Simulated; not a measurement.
**Zn: a line through an energy map**

One line of a two-coordinate grid on Zn (Im-3m, No. 229; 1 atom in the cell): volume per atom is varied, at length along [111] over the lengths across it = 0.672.

Program: an electronic-structure code. Level of theory: DFT LDA, scalar-relativistic, plane waves, PAW. These are calculated values, not measurements.

23 further runs of the same task are left out: 23 set aside as unsound or not needed.

**1. The structure to begin with**

Symmetry: Im-3m, No. 229, cubic system. The conventional cell has a = 3.011 Å, b = 3.011 Å, c = 3.011 Å, α = 90.00°, β = 90.00°, γ = 90.00°. Zn (site symmetry m-3m) has 8 Zn at 2.61 Å as nearest neighbours.

Structure file:

```cif
data_structure
_symmetry_space_group_name_H-M 'P 1'
_symmetry_Int_Tables_number 1
_cell_length_a 2.6078
_cell_length_b 2.6078
_cell_length_c 2.6078
_cell_angle_alpha 109.471
_cell_angle_beta 109.471
_cell_angle_gamma 109.471
_cell_volume 13.65
loop_
_atom_site_label
_atom_site_type_symbol
_atom_site_fract_x
_atom_site_fract_y
_atom_site_fract_z
_atom_site_occupancy
Zn1 Zn 0.00000 0.00000 0.00000 1
```

It goes back to an entry of the Materials Project, which need not be the stable form.

This cell was relaxed beforehand with the same method: volume 13.65 Å³/atom, gap on the mesh none (metal).

**2. Plan of the line**

The energy is mapped over volume and the cell's shape.

- volume per atom: 7 values from 12.561 to 14.745 Å³
- length along [111] over the lengths across it, relative to the cubic cell: 9 values from 0.452 to 2.211

Nothing else is relaxed (symmetry fixes all fractional coordinates). Energies count from the relaxed crystal. Points are written as (first, second).

**3. Point (12.561 Å³, 0.672)**

The input, input.yaml:

```yaml
crystal:
  lattice:
    - [-1.8539049099, 1.4889739659, 1.4889739659]
    - [1.4889739659, -1.8539049099, 1.4889739659]
    - [1.4889739659, 1.4889739659, -1.8539049099]
  atoms:
    - { symbol: Zn, position: [0.0, 0.0, 0.0] }
basis:
  ecutwfc: 520.0
kpoints:
  mp_grid: { grid: [22, 22, 22] }
hamiltonian:
  xc: lda
  pseudopotentials: { kind: paw }
scf:
  occupations: { method: gaussian, width: 0.15 }
output:
  forces: true
  stress: true
  eigenvalues: true
```

Command:

```console
$ dft run input.yaml --threads 1 --pin off --max-ram 2048MiB --backend cpu --events-out ev --progress --plain --runs-dir out
```

The log of the run, shortened:

```text
Warning: RAYON_NUM_THREADS=1 ignored (pool sized by the plan → 1); use --threads N
[...]
Pseudopotentials: kind: paw
Pseudopotential: Zn, paw, valence charge 12, recommended cutoff 420 eV (normal), Zn.paw
Functional definition: SPW92
[...]
Crystal: 1 atoms, lattice volume = 12.561 Å³
Basis set: ecut = 520 eV, 345 PW (Γ)
Bands: 10, of which v1, the nominal top of the filled ones, is band 6 counted from 1 (5 counted from 0)
Symmetry: 12 space group operations
Space group: R-3m (ITA 166), of the structure as read, at distance tolerance 2.3e-5 Å
k-points: 1024 of 10648
[...]
SCF iter   1: F=—  HF=-3244.928989 eV  |F-HF|=—  |Δ(HF+E_count)|=         —  Δρ=7.73e-3  dr2=3.10e-3  ethr=1.77e-3  ⟨swp⟩=4.9  Hψ=70772  notcnv=0
[...]
SCF iter   6: F=-3244.928130 eV  HF=-3244.928130 eV  |F-HF|=1.02e-8  |Δ(HF+E_count)|=   1.14e-7  Δρ=1.98e-5  dr2=2.19e-8  ethr=8.33e-10  ⟨swp⟩=4.0  Hψ=49786  notcnv=0
[...]
SCF converged after 6 iterations
Free energy (F): -3244.928130 eV
[...]
E sigma→0 (E₀):  -3244.926229 eV
Entropy (-TS):   -0.003803 eV (-3.803 meV/atom)
Fermi energy:    13.497025 eV
[...]
--- Forces (eV/Å), atoms counted from 1 ---
  atom   1  Zn    -0.00000000    -0.00000000     0.00000000
[...]
--- Stress (GPa, compression-positive) ---
       56.905758      56.070435      56.070435
       56.070435      56.905758      56.070435
       56.070435      56.070435      56.905758
  P = ⅓ Tr σ = 56.9058 GPa (569.058 kbar)
--- Band table (eV; the first three rows and the last of 1024) ---
  k-point 0: bands = ["1.4653", "3.3480", "5.1697", "5.1697", "6.5544", "6.5544", "26.8576", "26.8576", "30.1330", "31.6826"]
[...]
```

Run time: 22 s. Hardware: 1 thread of Arm Neoverse N1, shared host; peak memory 0.46 GiB.

Energy on the map's scale: 1228 meV/atom.

**4. The run at (12.925 Å³, 0.672)**

Edit input.yaml of step 3 so:

```diff
@@ -2,5 +2,5 @@
   lattice:
-    - [-1.8539049099, 1.4889739659, 1.4889739659]
-    - [1.4889739659, -1.8539049099, 1.4889739659]
-    - [1.4889739659, 1.4889739659, -1.8539049099]
+    - [-1.8716425074, 1.5032200153, 1.5032200153]
+    - [1.5032200153, -1.8716425074, 1.5032200153]
+    - [1.5032200153, 1.5032200153, -1.8716425074]
   atoms:
```

Command:

```console
$ dft run input.yaml --threads 1 --pin off --max-ram 2048MiB --backend cpu --events-out ev --progress --plain --runs-dir out
```

The log of the run, shortened:

```text
[...]
SCF converged after 6 iterations
Free energy (F): -3245.048898 eV
[...]
E sigma→0 (E₀):  -3245.047006 eV
Entropy (-TS):   -0.003783 eV (-3.783 meV/atom)
Fermi energy:    12.976011 eV
[...]
--- Forces (eV/Å), atoms counted from 1 ---
  atom   1  Zn     0.00000000    -0.00000000    -0.00000000
[...]
--- Stress (GPa, compression-positive) ---
       49.566411      50.723314      50.723314
       50.723314      49.566411      50.723314
       50.723314      50.723314      49.566411
  P = ⅓ Tr σ = 49.5664 GPa (495.664 kbar)
--- Band table (eV; the first three rows and the last of 1024) ---
  k-point 0: bands = ["1.1961", "3.0412", "4.7665", "4.7665", "6.0868", "6.0868", "26.0583", "26.0583", "29.4930", "30.9105"]
[...]
```

Run time: 22 s. Hardware: 1 thread of Arm Neoverse N1, shared host; peak memory 0.46 GiB.

On the map this point reads 1107 meV/atom.

**5. Point (13.289 Å³, 0.672)**

The input, input.yaml:

```yaml
crystal:
  lattice:
    - [-1.889050131, 1.5172010443, 1.5172010443]
    - [1.5172010443, -1.889050131, 1.5172010443]
    - [1.5172010443, 1.5172010443, -1.889050131]
  atoms:
    - { symbol: Zn, position: [0.0, 0.0, 0.0] }
basis:
  ecutwfc: 520.0
kpoints:
  mp_grid: { grid: [22, 22, 22] }
hamiltonian:
  xc: lda
  pseudopotentials: { kind: paw }
scf:
  occupations: { method: gaussian, width: 0.15 }
output:
  forces: true
  stress: true
  eigenvalues: true
  write_density: true
  write_potential: true
  elf: true
  volumetric_format: npy
```

Command:

```console
$ dft run input.yaml --threads 1 --pin off --max-ram 2048MiB --backend cpu --events-out ev --progress --plain --runs-dir out
```

The log of the run, shortened:

```text
[...]
SCF converged after 6 iterations
Free energy (F): -3245.154015 eV
[...]
E sigma→0 (E₀):  -3245.152152 eV
Entropy (-TS):   -0.003727 eV (-3.727 meV/atom)
Fermi energy:    12.485772 eV
[...]
--- Forces (eV/Å), atoms counted from 1 ---
  atom   1  Zn     0.00000000     0.00000000     0.00000000
[...]
--- Stress (GPa, compression-positive) ---
       43.105945      45.927884      45.927884
       45.927884      43.105945      45.927884
       45.927884      45.927884      43.105945
  P = ⅓ Tr σ = 43.1059 GPa (431.059 kbar)
--- Band table (eV; the first three rows and the last of 1024) ---
  k-point 0: bands = ["0.9429", "2.7500", "4.3838", "4.3838", "5.6443", "5.6443", "25.3014", "25.3014", "28.8828", "30.1776"]
[...]
```

It took 30 s on 1 thread of Arm Neoverse N1, shared host; peak memory 0.45 GiB.

The maps below are laid out on this run's own conventional cell (a, b, c = 4.817, 4.817, 1.984 Å).

Density in a lattice plane of the grid's cell (edges 4.82 and 1.98 Å, at 0.000 of the third edge), which holds Zn.

Values in e/Å³, 6 rows by 12 columns:
```
15.50  4.06  0.58  0.19  0.13  0.15  0.16  0.15  0.13  0.19  0.58  4.06
 1.75  0.98  0.37  0.17  0.13  0.15  0.17  0.15  0.13  0.17  0.37  0.98
 0.76  0.56  0.29  0.16  0.13  0.16  0.18  0.16  0.13  0.16  0.29  0.56
 1.75  0.98  0.37  0.17  0.13  0.15  0.17  0.15  0.13  0.17  0.37  0.98
15.50  4.06  0.58  0.19  0.13  0.15  0.16  0.15  0.13  0.19  0.58  4.06
45.59  9.48  0.77  0.20  0.13  0.14  0.16  0.14  0.13  0.20  0.77  9.48
```
Columns run along the first of these edges and rows up along the second, over one cell in 12 and 6 even steps from the bottom left corner. Atoms in the plane (fractional): Zn at (0.00, 0.00).

ELF in the same plane.

Values, 6 rows by 12 columns:
```
0.00 0.05 0.22 0.22 0.21 0.22 0.23 0.22 0.21 0.22 0.22 0.05
0.16 0.23 0.28 0.25 0.21 0.22 0.23 0.22 0.21 0.25 0.28 0.23
0.35 0.34 0.36 0.28 0.21 0.22 0.22 0.22 0.21 0.28 0.36 0.34
0.16 0.23 0.28 0.25 0.21 0.22 0.23 0.22 0.21 0.25 0.28 0.23
0.00 0.05 0.22 0.22 0.21 0.22 0.23 0.22 0.21 0.22 0.22 0.05
0.00 0.01 0.19 0.21 0.21 0.23 0.24 0.23 0.21 0.21 0.19 0.01
```
Columns run along the first of these edges and rows up along the second, over one cell in 12 and 6 even steps from the bottom left corner. Atoms in the plane (fractional): Zn at (0.00, 0.00).

Both are smooth fields of the valence electrons: close to the nuclei they are not physical.

Energy on the map's scale: 1002 meV/atom.

**6. Grid point (13.653 Å³, 0.672)**

The input, input.yaml:

```yaml
crystal:
  lattice:
    - [-1.9061342218, 1.5309222263, 1.5309222263]
    - [1.5309222263, -1.9061342218, 1.5309222263]
    - [1.5309222263, 1.5309222263, -1.9061342218]
  atoms:
    - { symbol: Zn, position: [0.0, 0.0, 0.0] }
basis:
  ecutwfc: 520.0
kpoints:
  mp_grid: { grid: [22, 22, 22] }
hamiltonian:
  xc: lda
  pseudopotentials: { kind: paw }
scf:
  occupations: { method: gaussian, width: 0.15 }
output:
  forces: true
  stress: true
  eigenvalues: true
```

Command:

```console
$ dft run input.yaml --threads 1 --pin off --max-ram 2048MiB --backend cpu --events-out ev --progress --plain --runs-dir out
```

The log of the run, shortened:

```text
Warning: RAYON_NUM_THREADS=1 ignored (pool sized by the plan → 1); use --threads N
[...]
Pseudopotentials: kind: paw
Pseudopotential: Zn, paw, valence charge 12, recommended cutoff 420 eV (normal), Zn.paw
Functional definition: SPW92
[...]
Crystal: 1 atoms, lattice volume = 13.653 Å³
Basis set: ecut = 520 eV, 381 PW (Γ)
Bands: 10, of which v1, the nominal top of the filled ones, is band 6 counted from 1 (5 counted from 0)
Symmetry: 12 space group operations
Space group: R-3m (ITA 166), of the structure as read, at distance tolerance 2.4e-5 Å
k-points: 1024 of 10648
[...]
SCF iter   1: F=—  HF=-3245.245947 eV  |F-HF|=—  |Δ(HF+E_count)|=         —  Δρ=6.93e-3  dr2=2.57e-3  ethr=1.77e-3  ⟨swp⟩=4.6  Hψ=68640  notcnv=0
[...]
SCF iter   6: F=-3245.245292 eV  HF=-3245.245292 eV  |F-HF|=2.14e-11  |Δ(HF+E_count)|=   9.26e-9  Δρ=3.42e-6  dr2=6.51e-10  ethr=3.03e-10  ⟨swp⟩=2.8  Hψ=38663  notcnv=0
[...]
SCF converged after 6 iterations
Free energy (F): -3245.245292 eV
[...]
E sigma→0 (E₀):  -3245.243458 eV
Entropy (-TS):   -0.003667 eV (-3.667 meV/atom)
Fermi energy:    12.024195 eV
[...]
--- Forces (eV/Å), atoms counted from 1 ---
  atom   1  Zn     0.00000000     0.00000000     0.00000000
[...]
--- Stress (GPa, compression-positive) ---
       37.403744      41.623709      41.623709
       41.623709      37.403744      41.623709
       41.623709      41.623709      37.403744
  P = ⅓ Tr σ = 37.4037 GPa (374.037 kbar)
--- Band table (eV; the first three rows and the last of 1024) ---
  k-point 0: bands = ["0.7044", "2.4733", "4.0201", "4.0201", "5.2250", "5.2250", "24.5839", "24.5839", "28.3006", "29.4813"]
[...]
```

Run time: 21 s. Hardware: 1 thread of Arm Neoverse N1, shared host; peak memory 0.47 GiB.

That is 911 meV/atom from the zero.

**7. Variant: mp_grid.grid [11, 11, 11], ecutwfc left out**

Edit input.yaml of step 6 so:

```diff
@@ -7,6 +7,4 @@
     - { symbol: Zn, position: [0.0, 0.0, 0.0] }
-basis:
-  ecutwfc: 520.0
 kpoints:
-  mp_grid: { grid: [22, 22, 22] }
+  mp_grid: { grid: [11, 11, 11] }
 hamiltonian:
@@ -18,3 +16,3 @@
   forces: true
+  eigenvalues: true
   stress: true
-  eigenvalues: true
```

Command:

```console
$ dft run input.yaml --threads 1 --pin off --max-ram 2048MiB --backend cpu --events-out ev --progress --plain --runs-dir out
```

The log of the run, shortened:

```text
Warning: RAYON_NUM_THREADS=1 ignored (pool sized by the plan → 1); use --threads N
[...]
Pseudopotentials: kind: paw
Pseudopotential: Zn, paw, valence charge 12, recommended cutoff 420 eV (normal), Zn.paw
Functional definition: SPW92
[...]
Crystal: 1 atoms, lattice volume = 13.653 Å³
Basis set: ecut = 420 eV, 279 PW (Γ)
Bands: 10, of which v1, the nominal top of the filled ones, is band 6 counted from 1 (5 counted from 0)
Symmetry: 12 space group operations
Space group: R-3m (ITA 166), of the structure as read, at distance tolerance 2.4e-5 Å
k-points: 146 of 1331
[...]
SCF iter   1: F=—  HF=-3245.250200 eV  |F-HF|=—  |Δ(HF+E_count)|=         —  Δρ=7.57e-3  dr2=3.08e-3  ethr=1.77e-3  ⟨swp⟩=4.8  Hψ=9539  notcnv=0
[...]
SCF iter   6: F=-3245.249478 eV  HF=-3245.249478 eV  |F-HF|=3.89e-9  |Δ(HF+E_count)|=   3.37e-8  Δρ=8.03e-6  dr2=4.05e-9  ethr=6.80e-10  ⟨swp⟩=3.6  Hψ=6526  notcnv=0
[...]
SCF converged after 6 iterations
Free energy (F): -3245.249478 eV
[...]
E sigma→0 (E₀):  -3245.248136 eV
Entropy (-TS):   -0.002683 eV (-2.683 meV/atom)
Fermi energy:    12.073323 eV
[...]
--- Forces (eV/Å), atoms counted from 1 ---
  atom   1  Zn    -0.00000000    -0.00000000     0.00000000
[...]
--- Stress (GPa, compression-positive) ---
       37.731887      41.465018      41.465018
       41.465018      37.731887      41.465018
       41.465018      41.465018      37.731887
  P = ⅓ Tr σ = 37.7319 GPa (377.319 kbar)
--- Band table (eV; the first three rows and the last of 146) ---
  k-point 0: bands = ["0.7094", "2.4781", "4.0237", "4.0237", "5.2310", "5.2310", "24.5874", "24.5874", "28.3005", "29.4861"]
[...]
```

Run time: 2.9 s. Hardware: 1 thread of Arm Neoverse N1, shared host; peak memory 0.27 GiB.

```tsv
run	ending	energy change	pressure (GPa)	gap (eV)	force (eV/Å)	cycles	time
step 6	converged	0	37.4	0.00	0.00	6	21 s
variant	converged	-4.2 meV/atom	37.7	0.00	0.00	6	2.9 s
```

Changing the k-point mesh and cutoff moves the energy by -4.2 meV/atom, and the pressure goes from 37.4 to 37.7 GPa. More than one kind of setting changed, and this run alone doesn't tell their shares apart. Cost: 2.9 s against 21 s. The variant is not converged in its settings.

**8. The run at (14.381 Å³, 0.672)**

Edit input.yaml of step 6 so:

```diff
@@ -2,5 +2,5 @@
   lattice:
-    - [-1.9061342218, 1.5309222263, 1.5309222263]
-    - [1.5309222263, -1.9061342218, 1.5309222263]
-    - [1.5309222263, 1.5309222263, -1.9061342218]
+    - [-1.9394373044, 1.5576697809, 1.5576697809]
+    - [1.5576697809, -1.9394373044, 1.5576697809]
+    - [1.5576697809, 1.5576697809, -1.9394373044]
   atoms:
```

Command:

```console
$ dft run input.yaml --threads 1 --pin off --max-ram 2048MiB --backend cpu --events-out ev --progress --plain --runs-dir out
```

The log of the run, shortened:

```text
Warning: RAYON_NUM_THREADS=1 ignored (pool sized by the plan → 1); use --threads N
[...]
Pseudopotentials: kind: paw
Pseudopotential: Zn, paw, valence charge 12, recommended cutoff 420 eV (normal), Zn.paw
Functional definition: SPW92
[...]
Crystal: 1 atoms, lattice volume = 14.381 Å³
Basis set: ecut = 520 eV, 393 PW (Γ)
Bands: 10, of which v1, the nominal top of the filled ones, is band 6 counted from 1 (5 counted from 0)
Symmetry: 12 space group operations
Space group: R-3m (ITA 166), of the structure as read, at distance tolerance 2.4e-5 Å
k-points: 1024 of 10648
[...]
SCF iter   1: F=—  HF=-3245.393362 eV  |F-HF|=—  |Δ(HF+E_count)|=         —  Δρ=6.57e-3  dr2=2.36e-3  ethr=1.77e-3  ⟨swp⟩=4.8  Hψ=69006  notcnv=0
[...]
SCF iter   6: F=-3245.392774 eV  HF=-3245.392774 eV  |F-HF|=6.23e-9  |Δ(HF+E_count)|=   1.80e-7  Δρ=1.36e-5  dr2=1.18e-8  ethr=8.33e-10  ⟨swp⟩=5.9  Hψ=52555  notcnv=0
[...]
SCF converged after 6 iterations
Free energy (F): -3245.392774 eV
[...]
E sigma→0 (E₀):  -3245.390929 eV
Entropy (-TS):   -0.003690 eV (-3.690 meV/atom)
Fermi energy:    11.175641 eV
[...]
--- Forces (eV/Å), atoms counted from 1 ---
  atom   1  Zn    -0.00000000     0.00000000     0.00000000
[...]
--- Stress (GPa, compression-positive) ---
       27.880337      34.254899      34.254899
       34.254899      27.880337      34.254899
       34.254899      34.254899      27.880337
  P = ⅓ Tr σ = 27.8803 GPa (278.803 kbar)
--- Band table (eV; the first three rows and the last of 1024) ---
  k-point 0: bands = ["0.2655", "1.9588", "3.3438", "3.3438", "4.4484", "4.4484", "23.2539", "23.2539", "27.2110", "28.1861"]
[...]
```

It took 21 s on 1 thread of Arm Neoverse N1, shared host; peak memory 0.48 GiB.

On the map this point reads 763 meV/atom.

**9. The run at (14.745 Å³, 0.672)**

Edit input.yaml of step 8 so:

```diff
@@ -2,5 +2,5 @@
   lattice:
-    - [-1.9394373044, 1.5576697809, 1.5576697809]
-    - [1.5576697809, -1.9394373044, 1.5576697809]
-    - [1.5576697809, 1.5576697809, -1.9394373044]
+    - [-1.9556643021, 1.5707025837, 1.5707025837]
+    - [1.5707025837, -1.9556643021, 1.5707025837]
+    - [1.5707025837, 1.5707025837, -1.9556643021]
   atoms:
```

Command:

```console
$ dft run input.yaml --threads 1 --pin off --max-ram 2048MiB --backend cpu --events-out ev --progress --plain --runs-dir out
```

The log of the run, shortened:

```text
Warning: RAYON_NUM_THREADS=1 ignored (pool sized by the plan → 1); use --threads N
[...]
Pseudopotentials: kind: paw
Pseudopotential: Zn, paw, valence charge 12, recommended cutoff 420 eV (normal), Zn.paw
Functional definition: SPW92
[...]
Crystal: 1 atoms, lattice volume = 14.745 Å³
Basis set: ecut = 520 eV, 393 PW (Γ)
Bands: 10, of which v1, the nominal top of the filled ones, is band 6 counted from 1 (5 counted from 0)
Symmetry: 12 space group operations
Space group: R-3m (ITA 166), of the structure as read, at distance tolerance 2.5e-5 Å
k-points: 1024 of 10648
[...]
SCF iter   1: F=—  HF=-3245.452079 eV  |F-HF|=—  |Δ(HF+E_count)|=         —  Δρ=6.42e-3  dr2=2.28e-3  ethr=1.77e-3  ⟨swp⟩=4.9  Hψ=69906  notcnv=0
[...]
SCF iter   6: F=-3245.451523 eV  HF=-3245.451523 eV  |F-HF|=2.43e-8  |Δ(HF+E_count)|=   1.12e-7  Δρ=2.79e-5  dr2=4.93e-8  ethr=8.33e-10  ⟨swp⟩=4.2  Hψ=46537  notcnv=0
the search or the solves at the SCF's close seem to have found levels that the self-consistency loop had missed (the run counts 1). By its estimate they hold under 1e-12 electrons; where the run keeps them, the occupations were computed again with them
[...]
SCF converged after 6 iterations
Free energy (F): -3245.451523 eV
[...]
E sigma→0 (E₀):  -3245.449628 eV
Entropy (-TS):   -0.003791 eV (-3.791 meV/atom)
Fermi energy:    10.784273 eV
[...]
--- Forces (eV/Å), atoms counted from 1 ---
  atom   1  Zn    -0.00000000    -0.00000000    -0.00000000
[...]
--- Stress (GPa, compression-positive) ---
       23.918271      31.096554      31.096554
       31.096554      23.918271      31.096554
       31.096554      31.096554      23.918271
  P = ⅓ Tr σ = 23.9183 GPa (239.183 kbar)
--- Band table (eV; the first three rows and the last of 1024) ---
  k-point 0: bands = ["0.0634", "1.7195", "3.0289", "3.0289", "4.0882", "4.0882", "22.6370", "22.6370", "26.7008", "27.5833"]
[...]
```

Wall time 29 s (1 thread of Arm Neoverse N1, shared host); peak memory 0.49 GiB.

That is 704 meV/atom from the zero.

**10. What came out**

| volume per atom (Å³) | step | energy (meV/atom) | slope (meV/atom per Å³) | pressure (GPa) |
| --- | --- | --- | --- | --- |
| 12.561 | 3 | 1228 | −355 | 56.9 |
| 12.925 | 4 | 1107 | −309 | 49.6 |
| 13.289 | 5 | 1002 | −269 | 43.1 |
| 13.653 | 6 | 911 | −233 | 37.4 |
| 14.017 | – | 832 | −202 | 32.4 |
| 14.381 | 8 | 763 | −174 | 27.9 |
| 14.745 | 9 | 704 | −149 | 23.9 |

Energies count from the relaxed crystal. Rows without a step come from runs not printed here or follow by symmetry. Slopes come from the forces (and the stress, where the cell changes), not from differences of energies.

```tsv
run	outcome
step 7, run with mp_grid.grid [11, 11, 11], ecutwfc left out (against step 6)	-4.2 meV/atom; the pressure goes from 37.4 to 37.7 GPa
```

In words: The energy is lowest at the end of the line, 14.745 Å³, so the minimum along this coordinate may lie outside the range. The highest point computed, at 12.561 Å³, lies 523 meV/atom above the lowest. This is one cut through a surface in two coordinates; the map's lowest point lies off it.
